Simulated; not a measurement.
**FGeH₄NO: one molecule under many settings**

How do the results and run time of FGeH₄NO respond when the settings are drawn wide?

Program: an electronic-structure code, Gaussian basis. Level of theory: the settings change from run to run. These are calculated values, not measurements.

## (1) The molecule

The structure was relaxed beforehand with PBE0-D4 in a triple-zeta def2 set.

SMILES `[NH2][GeH]([OH])[F]`, 8 atoms, charge 0, spin multiplicity 1.

Atoms are counted from 1 here; the program's logs count them from 0.

Bond lengths: N1–Ge2 1.798 Å, N1–H5 1.009 Å, N1–H6 1.008 Å, Ge2–O3 1.759 Å, Ge2–F4 1.748 Å, Ge2–H7 1.529 Å, O3–H8 0.960 Å. Angles: Ge2–N1–H5 115.9°, Ge2–N1–H6 117.1°, H5–N1–H6 110.8°, N1–Ge2–O3 105.4°, N1–Ge2–F4 114.0°, N1–Ge2–H7 112.3°, O3–Ge2–F4 104.2°, O3–Ge2–H7 115.6°, F4–Ge2–H7 105.3°, Ge2–O3–H8 111.9°.

## (2) PBE-QIDH/def2-TZVP

File in.yaml:

```yaml
crystal:
  periodic: [false, false, false]
  atoms:
    - {symbol: N, position_ang: [-0.584242, 1.281609, 0.071889]}
    - {symbol: Ge, position_ang: [0.429993, -0.176885, -0.207171]}
    - {symbol: O, position_ang: [0.332468, -1.106850, 1.282329]}
    - {symbol: F, position_ang: [-0.199553, -1.257313, -1.429244]}
    - {symbol: H, position_ang: [-1.504761, 1.112032, 0.449350]}
    - {symbol: H, position_ang: [-0.622144, 1.962897, -0.670626]}
    - {symbol: H, position_ang: [1.842246, 0.178432, -0.672158]}
    - {symbol: H, position_ang: [0.398191, -2.051122, 1.119730]}
basis:
  gaussian: {orbitals: def2-TZVP}
hamiltonian: {xc: {name: PBE-QIDH}}
```

Launch:

```sh
dft run in.yaml --threads 2 --pin off --events-out ev --progress --plain --max-ram 4352MiB
```

The program printed:

```text
Functional definition: PBE-QIDH
  name "PBE-QIDH"
  cite "Brémond, Sancho-García, Pérez-Jiménez & Adamo, J. Chem. Phys. 141, 031101 (2014) doi:10.1063/1.4890314"
  cite "Perdew, Burke & Ernzerhof, Phys. Rev. Lett. 77, 3865 (1996) doi:10.1103/PhysRevLett.77.3865"
  parameter a = 3^(-1/3)
  parameter c = 1/3
  exchange = (1 - a)*pbe_x + a*exact_x
  correlation = (1 - c)*pbe_c + c*(mp2_os + mp2_ss)
1133 factors; integrals over basis functions are off by at most 1.6e-3 eV
mean field evaluation 1: about -62803.3005 eV, gradient 6.1e1 eV
mean field evaluation 2: about -62803.4002 eV, gradient 6.1e1 eV
mean field evaluation 4: about -62809.5289 eV, gradient 3.5e0 eV
mean field evaluation 8: about -62809.5628 eV, gradient 3.6e-1 eV
mean field evaluation 16: about -62809.5630 eV, gradient 1.5e-4 eV
mean field -62809.56302083 eV, -2308.2088671645 hartree, gradient 8.1e-6 eV, S^2 0.000000; 0 other end points of the search recorded, 0 dependent functions left out
12 core orbitals not correlated: weight in the atoms' cores, before any rotation towards them, 1.000 or more for the frozen orbitals, at most 0.000 for the correlated occupied ones
reference -62809.56303053 eV, -2308.2088675211 hartree; 18, 18 occupied and 135, 135 virtual orbitals, 1133 factors
second order -28.87595020 eV of doubles, -0.00000000 eV of singles
Total energy: -62819.18834726 eV, -2308.5625913867 hartree
```

Wall time 5.5 s (2 threads of Arm Neoverse V1, shared host).

## (3) B97/6-31G*

Options: a grid of angular degree 23, a point charge of 2.00 e beside it, the search for lower states set to off.

Changes to in.yaml since step 2:

```diff
@@ -12,3 +12,5 @@
 basis:
-  gaussian: {orbitals: def2-TZVP}
-hamiltonian: {xc: {name: PBE-QIDH}}
+  gaussian: {orbitals: "6-31G*", final_grid: {core_spheres: 8, valence_spheres: 7, degree: 23}, point_charges: [{charge: 2.00, position_ang: [5.502, -0.252, -0.375]}]}
+hamiltonian: {xc: {name: B97}}
+scf: {lower_state_search: off}
+output: {forces: true}
```

Launched as before.

The program printed, cut to the lines that bear on the results:

```text
Functional definition: B97
  name "B97"
  cite "Becke, J. Chem. Phys. 107, 8554 (1997) doi:10.1063/1.475007"
[...]
      + integral(e_c_pw_opposite_spin*poly(b97_u_opposite, cos0, cos1, cos2))
[...]
824 factors; integrals over basis functions are off by at most 6.2e-4 eV
[...]
mean field -62826.51848812 eV, -2308.8319690948 hartree, gradient 4.0e-6 eV, S^2 0.000000; 0 other end points of the search recorded, 0 dependent functions left out
[...]
reference -62826.51851422 eV, -2308.8319700539 hartree; 30, 30 occupied and 58, 58 virtual orbitals, 824 factors
Total energy: -62826.51851422 eV, -2308.8319700539 hartree
Atom 0 at    -0.584242     1.281609     0.071889 Å, force     0.751757     0.122861     0.026411 eV/Å
Atom 1 at     0.429993    -0.176885    -0.207171 Å, force    -1.967197    -0.171439    -0.093843 eV/Å
Atom 2 at     0.332468    -1.106850     1.282329 Å, force     0.625690     0.324162     0.400949 eV/Å
Atom 3 at    -0.199553    -1.257313    -1.429244 Å, force     0.431923    -0.011748    -0.068872 eV/Å
Atom 4 at    -1.504761     1.112032     0.449350 Å, force    -0.262748    -0.162722     0.161970 eV/Å
Atom 5 at    -0.622144     1.962897    -0.670626 Å, force    -0.075072     0.223142    -0.227836 eV/Å
Atom 6 at     1.842246     0.178432    -0.672158 Å, force     0.871505     0.156084    -0.127504 eV/Å
Atom 7 at     0.398191    -2.051122     1.119730 Å, force    -0.221218    -0.503374    -0.086434 eV/Å
Dipole moment:    -0.404026     0.146861    -0.066483 e Å
Checks for a lower state left out: stability, starts, cluster_reference, orbital_swaps, neighbouring_geometries, increment
```

It took 1.4 s on 2 threads of Arm Neoverse V1, shared host.

Largest force 1.977 eV/Å, dipole 2.09 D.

## (4) revPBE0/aug-cc-pVTZ

Options: atoms shaken by 0.15 Å, D3(BJ) with three-body dispersion.

File in.yaml:

```yaml
crystal:
  periodic: [false, false, false]
  atoms:
    - {symbol: N, position_ang: [-0.602826, 1.325364, -0.032424]}
    - {symbol: Ge, position_ang: [0.513471, -0.222728, -0.241386]}
    - {symbol: O, position_ang: [0.394319, -1.100506, 1.428794]}
    - {symbol: F, position_ang: [-0.153695, -1.367650, -1.494533]}
    - {symbol: H, position_ang: [-1.343869, 1.047992, 0.594658]}
    - {symbol: H, position_ang: [-0.453924, 2.160572, -0.509277]}
    - {symbol: H, position_ang: [1.946960, 0.258008, -0.797629]}
    - {symbol: H, position_ang: [0.265709, -1.679648, 0.950250]}
basis:
  gaussian: {orbitals: aug-cc-pVTZ}
hamiltonian: {xc: {name: revPBE0}, dispersion: d3bjatm}
output: {forces: true}
```

The command is unchanged.

The program printed, cut to the lines that bear on the results:

```text
Functional definition: revPBE0
  name "revPBE0"
  cite "Zhang & Yang, Phys. Rev. Lett. 80, 890 (1998) doi:10.1103/PhysRevLett.80.890"
  cite "Adamo & Barone, J. Chem. Phys. 110, 6158 (1999) doi:10.1063/1.478522"
  cite "Perdew, Burke & Ernzerhof, Phys. Rev. Lett. 77, 3865 (1996) doi:10.1103/PhysRevLett.77.3865"
[...]
1392 factors; their error is unknown
[...]
mean field -62833.20817857 eV, -2309.0778106844 hartree, gradient 1.7e-5 eV, S^2 0.000000; 0 other end points of the search recorded, 0 dependent functions left out
[...]
reference -62833.20823070 eV, -2309.0778125999 hartree; 30, 30 occupied and 259, 259 virtual orbitals, 1392 factors
Total energy: -62833.47335704 eV, -2309.0875558133 hartree
Atom 0 at    -0.602826     1.325364    -0.032424 Å, force     1.719712    -4.768948     0.797477 eV/Å
Atom 1 at     0.513471    -0.222728    -0.241386 Å, force    -0.655598     2.925425    -0.100795 eV/Å
Atom 2 at     0.394319    -1.100506     1.428794 Å, force     3.886553    17.962224     9.695066 eV/Å
Atom 3 at    -0.153695    -1.367650    -1.494533 Å, force     0.696409     0.891023     1.631135 eV/Å
Atom 4 at    -1.343869     1.047992     0.594658 Å, force    -0.217043     1.213395    -0.336338 eV/Å
Atom 5 at    -0.453924     2.160572    -0.509277 Å, force    -0.374193     1.318134    -0.509768 eV/Å
Atom 6 at     1.946960     0.258008    -0.797629 Å, force    -0.982931    -0.686653     0.497621 eV/Å
Atom 7 at     0.265709    -1.679648     0.950250 Å, force    -4.072910   -18.854600   -11.674398 eV/Å
Dipole moment:     0.118258     0.313159    -0.077045 e Å
```

Run time: 14 s. Hardware: 2 threads of Arm Neoverse V1, shared host; peak memory 0.95 GiB.

Largest force 22.547 eV/Å, dipole 1.65 D.

## (5) wB97X/aug-pcseg-2

Set apart from the defaults: charge -1, multiplicity 2.

File in.yaml:

```yaml
crystal:
  periodic: [false, false, false]
  atoms:
    - {symbol: N, position_ang: [-0.584242, 1.281609, 0.071889]}
    - {symbol: Ge, position_ang: [0.429993, -0.176885, -0.207171]}
    - {symbol: O, position_ang: [0.332468, -1.106850, 1.282329]}
    - {symbol: F, position_ang: [-0.199553, -1.257313, -1.429244]}
    - {symbol: H, position_ang: [-1.504761, 1.112032, 0.449350]}
    - {symbol: H, position_ang: [-0.622144, 1.962897, -0.670626]}
    - {symbol: H, position_ang: [1.842246, 0.178432, -0.672158]}
    - {symbol: H, position_ang: [0.398191, -2.051122, 1.119730]}
basis:
  gaussian: {orbitals: aug-pcseg-2}
total_charge: -1
magnetization: {spin_polarized: true, initial_magnetization: 1}
hamiltonian: {xc: {name: wB97X}}
output: {forces: true}
```

The command is unchanged.

The program printed, cut to the lines that bear on the results:

```text
Functional definition: wB97X
  name "wB97X"
  cite "Chai & Head-Gordon, J. Chem. Phys. 128, 084106 (2008) doi:10.1063/1.2834918"
  cite "Becke, J. Chem. Phys. 107, 8554 (1997) doi:10.1063/1.475007"
[...]
  # The coefficients of nought are those of the uniform gas.
[...]
      + exact_x_lr(omega)
[...]
      + integral(e_c_pw_opposite_spin*poly(b97_u_opposite, 1, cos1, cos2, cos3, cos4))
1282 factors; their error is unknown
511 factors; integrals over basis functions are off by at most 3.0e-5 eV
[...]
mean field -62842.90365802 eV, -2309.4341129823 hartree, gradient 1.2e-6 eV, S^2 0.750448; 6 other end points of the search recorded, 0 dependent functions left out
[...]
reference -62842.90366214 eV, -2309.4341131337 hartree; 31, 30 occupied and 258, 259 virtual orbitals, 1282 factors
Total energy: -62842.90366214 eV, -2309.4341131337 hartree
Atom 0 at    -0.584242     1.281609     0.071889 Å, force     0.226647    -0.380484     0.054998 eV/Å
Atom 1 at     0.429993    -0.176885    -0.207171 Å, force    -0.194653     0.925001    -0.206561 eV/Å
Atom 2 at     0.332468    -1.106850     1.282329 Å, force     0.110845    -0.470487     0.142976 eV/Å
Atom 3 at    -0.199553    -1.257313    -1.429244 Å, force     0.027413    -0.294537    -0.080477 eV/Å
Atom 4 at    -1.504761     1.112032     0.449350 Å, force    -0.035130     0.083557    -0.031819 eV/Å
Atom 5 at    -0.622144     1.962897    -0.670626 Å, force    -0.046805     0.115605    -0.017727 eV/Å
Atom 6 at     1.842246     0.178432    -0.672158 Å, force    -0.049875    -0.156838     0.075418 eV/Å
Atom 7 at     0.398191    -2.051122     1.119730 Å, force    -0.038442     0.178183     0.063193 eV/Å
Dipole moment:     1.355067    -2.517638     0.872691 e Å
```

It took 6.4 min on 2 threads of Arm Neoverse V1, shared host; peak memory 1.4 GiB.

Largest force 0.968 eV/Å, ⟨S²⟩ 0.750.

## (6) RPBE/6-31G*

Options: unrestricted orbitals, density fitting with cc-pVTZ-jkfit.

Changes to in.yaml since step 5:

```diff
@@ -12,6 +12,5 @@
 basis:
-  gaussian: {orbitals: aug-pcseg-2}
-total_charge: -1
-magnetization: {spin_polarized: true, initial_magnetization: 1}
-hamiltonian: {xc: {name: wB97X}}
+  gaussian: {orbitals: "6-31G*", fitting: {mean_field: cc-pVTZ-jkfit}}
+magnetization: {spin_polarized: true, initial_magnetization: 0}
+hamiltonian: {xc: {name: RPBE}}
 output: {forces: true}
```

Launched as before.

The program printed, cut to the lines that bear on the results:

```text
Functional definition: RPBE
  name "RPBE"
  cite "Hammer, Hansen & Nørskov, Phys. Rev. B 59, 7413 (1999) doi:10.1103/PhysRevB.59.7413"
  cite "Perdew, Burke & Ernzerhof, Phys. Rev. Lett. 77, 3865 (1996) doi:10.1103/PhysRevLett.77.3865"
[...]
564 factors; integrals over basis functions are off by at most 5.1e-2 eV
[...]
mean field -62827.82820838 eV, -2308.8801004263 hartree, gradient 1.9e-5 eV, S^2 0.000000; 0 other end points of the search recorded, 0 dependent functions left out
[...]
reference -62827.82824914 eV, -2308.8801019245 hartree; 30, 30 occupied and 58, 58 virtual orbitals, 564 factors
Total energy: -62827.82824914 eV, -2308.8801019245 hartree
Atom 0 at    -0.584242     1.281609     0.071889 Å, force     0.162386     0.495453     0.452985 eV/Å
Atom 1 at     0.429993    -0.176885    -0.207171 Å, force     0.279842     0.072399    -0.443923 eV/Å
Atom 2 at     0.332468    -1.106850     1.282329 Å, force    -0.108453     0.379820     1.260194 eV/Å
Atom 3 at    -0.199553    -1.257313    -1.429244 Å, force    -0.285115    -0.534438    -0.640166 eV/Å
Atom 4 at    -1.504761     1.112032     0.449350 Å, force    -0.505180    -0.143390     0.184776 eV/Å
Atom 5 at    -0.622144     1.962897    -0.670626 Å, force    -0.010966     0.354132    -0.446625 eV/Å
Atom 6 at     1.842246     0.178432    -0.672158 Å, force     0.401191     0.185494    -0.095376 eV/Å
Atom 7 at     0.398191    -2.051122     1.119730 Å, force     0.066295    -0.809470    -0.271864 eV/Å
Dipole moment:    -0.048954     0.130590    -0.110662 e Å
```

Wall time 2.3 s (2 threads of Arm Neoverse V1, shared host).

Largest force 1.321 eV/Å, dipole 0.86 D, ⟨S²⟩ 0.000.

(Continued in part 2 of 2.)
